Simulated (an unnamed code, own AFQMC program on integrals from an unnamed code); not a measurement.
# GeNH (singlet): AFQMC on the coupled-cluster ladder at distance Ge1–N2 = 1.343 Å, cc-pVDZ

How near does AFQMC come to the top of the ladder for GeNH (singlet)?

Method: cc-pVDZ, frozen cores; program: unnamed code, Gaussian basis, and an in-house AFQMC program on its integrals; all values are calculated.

Plan: PBE (unrestricted); r2SCAN (unrestricted); PBE0 (unrestricted); B3LYP (unrestricted); wB97M-V (unrestricted); B2PLYP (unrestricted); CCSD(T) on RHF; CCSDT(Q) on RHF; Phaseless AFQMC, CISD trial on RHF; Phaseless AFQMC, single-determinant trial on RHF; Free-projection AFQMC, CISD trial on RHF; Free-projection AFQMC, CISD trial on RHF; UHF.

10 further runs of the same task are left out: 10 that didn't finish.

**1. The system**

The geometry derives from a PBE0/def2-TZVP stationary point (not a proven minimum). One bond is set to the value named and the two fragments are kept rigid. No spin-orbit coupling is included. The filled d shell of Ge may be among the frozen orbitals whatever the setting's name suggests; the logs give the count.

3 atoms, charge 0, spin multiplicity 1.

Atoms are counted from 1 here; the program's logs count them from 0.

Bond lengths: Ge1–N2 1.343 Å, N2–H3 1.003 Å. Angles: Ge1–N2–H3 180.0°.

Coordinates:

```mol
GeHN
  3D, bonds by distance, orders not assigned

  3  2  0  0  0  0  0  0  0  0999 V2000
    0.0000    0.0000    1.2296 Ge  0  0
    0.0000    0.0000   -0.1134 N   0  0
    0.0000    0.0000   -1.1161 H   0  0
  1  2  8  0
  2  3  8  0
M  END
```

**2. PBE (unrestricted)**

Contents of in.yaml:

```yaml
crystal:
  periodic: [false, false, false]
  atoms:
    - {symbol: Ge, position_ang: [0.000000, 0.000000, 1.229560]}
    - {symbol: N, position_ang: [0.000000, 0.000000, -0.113440]}
    - {symbol: H, position_ang: [0.000000, 0.000000, -1.116121]}
basis:
  gaussian: {orbitals: cc-pVDZ}
magnetization: {spin_polarized: true, initial_magnetization: 0}
hamiltonian: {xc: {name: PBE}}
output: {orbitals: {seedname: orbitals}}
```

Run with:

```sh
> dft run in.yaml --threads 1 --pin off --events-out ev --progress --plain --max-ram 1382MiB
```

The program printed:

```text
Functional definition: PBE
  name "PBE"
  cite "Perdew, Burke & Ernzerhof, Phys. Rev. Lett. 77, 3865 (1996) doi:10.1103/PhysRevLett.77.3865"
  parent pbe
  parameter kappa = 0.804
  parameter beta = 0.06672455060314922
  exchange = pbe_x(kappa = kappa, mu = beta*pi^2/3)
  correlation = pbe_c(beta = beta)
514 factors; integrals over basis functions are off by at most 9.8e-4 eV
mean field evaluation 1: about -57995.2404 eV, gradient 5.7e1 eV
mean field evaluation 2: about -57918.0393 eV, gradient 1.1e2 eV
mean field evaluation 4: about -58008.2386 eV, gradient 6.8e0 eV
mean field evaluation 8: about -58008.5437 eV, gradient 3.2e-1 eV
mean field -58008.54422715 eV, -2131.7746807443 hartree, gradient 8.7e-5 eV, S^2 0.000000; 0 other end points of the search recorded, 0 dependent functions left out
reference -58008.54425183 eV, -2131.7746816511 hartree; 20, 20 occupied and 26, 26 virtual orbitals, 514 factors
Total energy: -58008.54425183 eV, -2131.7746816511 hartree
```

Run time: 1.8 s. Hardware: 1 thread of Arm Neoverse N1, shared host.

From the report: ⟨S²⟩ of the determinant 0.000 (pure singlet: 0.00).

**3. r2SCAN (unrestricted)**

in.yaml, as its differences from that of step 2:

```diff
@@ -9,3 +9,2 @@
 magnetization: {spin_polarized: true, initial_magnetization: 0}
-hamiltonian: {xc: {name: PBE}}
-output: {orbitals: {seedname: orbitals}}
+hamiltonian: {xc: {name: r2SCAN}}
```

Launched as before.

The program printed:

```text
Functional definition: r2SCAN
  name "r2SCAN"
  cite "Furness, Kaplan, Ning, Perdew & Sun, J. Phys. Chem. Lett. 11, 8208 (2020) doi:10.1021/acs.jpclett.0c02405"
  cite "Furness, Kaplan, Ning, Perdew & Sun, J. Phys. Chem. Lett. 11, 9248 (2020) doi:10.1021/acs.jpclett.0c03077"
  parent r2scan
  parameter k0 = 0.174
  parameter k1 = 0.065
  parameter a1 = 4.9479
  exchange = r2scan_x(k0 = k0, k1 = k1, a1 = a1)
  correlation = r2scan_c
514 factors; integrals over basis functions are off by at most 9.8e-4 eV
mean field evaluation 1: about -58006.7276 eV, gradient 5.2e1 eV
mean field evaluation 2: about -57945.3749 eV, gradient 1.0e2 eV
mean field evaluation 4: about -58017.6213 eV, gradient 4.9e0 eV
mean field evaluation 8: about -58017.7695 eV, gradient 1.6e-2 eV
mean field -58017.76954379 eV, -2132.1137048777 hartree, gradient 3.9e-6 eV, S^2 0.000000; 0 other end points of the search recorded, 0 dependent functions left out
reference -58017.76955217 eV, -2132.1137051857 hartree; 20, 20 occupied and 26, 26 virtual orbitals, 514 factors
Total energy: -58017.76955217 eV, -2132.1137051857 hartree
```

Run time: 4.4 s. Hardware: 1 thread of Arm Neoverse N1, shared host.

From the report: ⟨S²⟩ of the determinant 0.000 (pure singlet: 0.00).

**4. PBE0 (unrestricted)**

in.yaml, as its differences from that of step 3:

```diff
@@ -9,2 +9,3 @@
 magnetization: {spin_polarized: true, initial_magnetization: 0}
-hamiltonian: {xc: {name: r2SCAN}}
+hamiltonian: {xc: {name: PBE0}}
+output: {orbitals: {seedname: orbitals}}
```

Launched as before.

The program printed:

```text
Functional definition: PBE0
  name "PBE0"
  cite "Adamo & Barone, J. Chem. Phys. 110, 6158 (1999) doi:10.1063/1.478522"
  cite "Perdew, Burke & Ernzerhof, Phys. Rev. Lett. 77, 3865 (1996) doi:10.1103/PhysRevLett.77.3865"
  parent pbe
  parameter a = 0.25
  parameter kappa = 0.804
  parameter beta = 0.06672455060314922
  exchange = (1 - a)*pbe_x(kappa = kappa, mu = beta*pi^2/3) + a*exact_x
  correlation = pbe_c(beta = beta)
514 factors; integrals over basis functions are off by at most 9.8e-4 eV
mean field evaluation 1: about -58000.7858 eV, gradient 4.7e1 eV
mean field evaluation 2: about -57962.2754 eV, gradient 9.0e1 eV
mean field evaluation 4: about -58009.9545 eV, gradient 2.5e0 eV
mean field evaluation 8: about -58010.0263 eV, gradient 4.0e-2 eV
mean field evaluation 16: about -58010.0263 eV, gradient 1.6e-5 eV
mean field -58010.02626689 eV, -2131.8291447002 hartree, gradient 1.6e-5 eV, S^2 0.000000; 0 other end points of the search recorded, 0 dependent functions left out
reference -58010.02628568 eV, -2131.8291453907 hartree; 20, 20 occupied and 26, 26 virtual orbitals, 514 factors
Total energy: -58010.02628568 eV, -2131.8291453907 hartree
```

Wall time 2.4 s (1 thread of Arm Neoverse N1, shared host).

From the report: ⟨S²⟩ of the determinant 0.000 (pure singlet: 0.00).

**5. B3LYP (unrestricted)**

in.yaml, as its differences from that of step 4:

```diff
@@ -9,3 +9,2 @@
 magnetization: {spin_polarized: true, initial_magnetization: 0}
-hamiltonian: {xc: {name: PBE0}}
-output: {orbitals: {seedname: orbitals}}
+hamiltonian: {xc: {name: B3LYP}}
```

The command is unchanged.

The program printed, shortened:

```text
Functional definition: B3LYP
  name "B3LYP"
  cite "Stephens, Devlin, Chabalowski & Frisch, J. Phys. Chem. 98, 11623 (1994) doi:10.1021/j100096a001"
  cite "Becke, Phys. Rev. A 38, 3098 (1988) doi:10.1103/PhysRevA.38.3098"
  cite "Lee, Yang & Parr, Phys. Rev. B 37, 785 (1988) doi:10.1103/PhysRevB.37.785"
  cite "Vosko, Wilk & Nusair, Can. J. Phys. 58, 1200 (1980) doi:10.1139/p80-159"
[...]
514 factors; integrals over basis functions are off by at most 9.8e-4 eV
[...]
mean field -58020.15621379 eV, -2132.2014133825 hartree, gradient 4.9e-5 eV, S^2 0.000000; 0 other end points of the search recorded, 0 dependent functions left out
reference -58020.15638194 eV, -2132.2014195617 hartree; 20, 20 occupied and 26, 26 virtual orbitals, 514 factors
Total energy: -58020.15638194 eV, -2132.2014195617 hartree
```

It took 2.5 s on 1 thread of Arm Neoverse N1, shared host.

From the report: ⟨S²⟩ of the determinant 0.000 (pure singlet: 0.00).

**6. wB97M-V (unrestricted)**

in.yaml, as its differences from that of step 5:

```diff
@@ -9,2 +9,3 @@
 magnetization: {spin_polarized: true, initial_magnetization: 0}
-hamiltonian: {xc: {name: B3LYP}}
+hamiltonian: {xc: {name: wB97M-V}}
+output: {orbitals: {seedname: orbitals}}
```

Launched as before.

The program printed, shortened:

```text
Functional definition: wB97M-V
  name "wB97M-V"
  cite "Mardirossian & Head-Gordon, J. Chem. Phys. 144, 214110 (2016) doi:10.1063/1.4952647"
  cite "Becke, J. Chem. Phys. 107, 8554 (1997) doi:10.1063/1.475007"
  cite "Vydrov & Van Voorhis, J. Chem. Phys. 133, 244103 (2010) doi:10.1063/1.3521275"
  # Of w^i u^j: cxij and so on, Table III.
[...]
  gx(w, u) = 1 - cx + cx01*u + cx10*w
  gss(w, u) = css00 + css04*u^4 + css10*w + css20*w^2 + css43*w^4*u^3
  gos(w, u) = cos00 + cos10*w + (cos20 + cos21*u)*w^2 + (cos60 + cos61*u)*w^6
[...]
      + integral(e_c_pw_mod_opposite_spin*gos(b97_w_opposite, b97_u_opposite)) + vv10(b, c)
514 factors; integrals over basis functions are off by at most 9.8e-4 eV
132 factors; integrals over basis functions are off by at most 3.8e-6 eV
[...]
mean field -58015.44126347 eV, -2132.0281421540 hartree, gradient 1.0e-5 eV, S^2 0.000000; 0 other end points of the search recorded, 0 dependent functions left out
reference -58015.44129262 eV, -2132.0281432252 hartree; 20, 20 occupied and 26, 26 virtual orbitals, 514 factors
Total energy: -58015.44129262 eV, -2132.0281432252 hartree
```

Wall time 10 s (1 thread of Arm Neoverse N1, shared host).

From the report: ⟨S²⟩ of the determinant 0.000 (pure singlet: 0.00).

**7. B2PLYP (unrestricted)**

in.yaml, as its differences from that of step 6:

```diff
@@ -9,3 +9,3 @@
 magnetization: {spin_polarized: true, initial_magnetization: 0}
-hamiltonian: {xc: {name: wB97M-V}}
-output: {orbitals: {seedname: orbitals}}
+hamiltonian: {xc: {name: B2PLYP}}
+correlation: {electrons: outside_noble_gas}
```

Launched as before.

The program printed, shortened:

```text
Functional definition: B2PLYP
  name "B2PLYP"
  cite "Grimme, J. Chem. Phys. 124, 034108 (2006) doi:10.1063/1.2148954"
  cite "Becke, Phys. Rev. A 38, 3098 (1988) doi:10.1103/PhysRevA.38.3098"
  cite "Lee, Yang & Parr, Phys. Rev. B 37, 785 (1988) doi:10.1103/PhysRevB.37.785"
[...]
514 factors; integrals over basis functions are off by at most 9.8e-4 eV
[...]
mean field -58003.98029475 eV, -2131.6069593223 hartree, gradient 3.6e-6 eV, S^2 0.000000; 0 other end points of the search recorded, 0 dependent functions left out
15 core orbitals not correlated: weight in the atoms' cores, before any rotation towards them, 0.958 or more for the frozen orbitals, at most 0.031 for the correlated occupied ones
reference -58003.98040272 eV, -2131.6069632898 hartree; 5, 5 occupied and 26, 26 virtual orbitals, 514 factors
second order -7.96723639 eV of doubles, -0.00000000 eV of singles
Total energy: -58006.13155654 eV, -2131.6860167348 hartree
```

Run time: 2.4 s. Hardware: 1 thread of Arm Neoverse N1, shared host.

From the report: ⟨S²⟩ of the determinant 0.000 (pure singlet: 0.00).

**8. CCSD(T) on RHF**

in.yaml, as its differences from that of step 7:

```diff
@@ -8,4 +8,3 @@
   gaussian: {orbitals: cc-pVDZ}
-magnetization: {spin_polarized: true, initial_magnetization: 0}
-hamiltonian: {xc: {name: B2PLYP}}
-correlation: {electrons: outside_noble_gas}
+magnetization: {spin_polarized: false}
+correlation: {method: ccsd_t, electrons: outside_noble_gas, hamiltonian_folder: ham}
```

The command is unchanged.

The program printed, shortened:

```text
Functional definition: HF
  name "HF"
  cite "Fock, Z. Phys. 61, 126 (1930) doi:10.1007/BF01340294"
  parent pbe
[...]
514 factors; integrals over basis functions are off by at most 9.8e-4 eV
[...]
mean field -57965.60682782 eV, -2130.1967604230 hartree, gradient 2.2e-6 eV, S^2 0.000000; 0 other end points of the search recorded, 0 dependent functions left out
15 core orbitals not correlated: weight in the atoms' cores, before any rotation towards them, 0.967 or more for the frozen orbitals, at most 0.025 for the correlated occupied ones
reference -57965.60682782 eV, -2130.1967604230 hartree; 5, 5 occupied and 26, 26 virtual orbitals, 514 factors
second order -6.36083538 eV of doubles, -0.00000000 eV of singles
cycle   1  -6.47709295 eV  change   -1.2e-1 eV  update   8.0e-2
[...]
cycle   9  -6.74727638 eV  change    9.0e-6 eV  update   3.5e-6
perturbative correction -0.22546348 eV, -0.0082856300 hartree
Total energy: -57972.57956768 eV, -2130.4530038866 hartree
```

Run time: 1.1 s. Hardware: 1 thread of Arm Neoverse N1, shared host.

From the report: correlation -6.9727 eV; T1 0.017; largest double amplitude 0.06.

This run also writes the integrals to the folder ham.

[end of part 1 of 2]
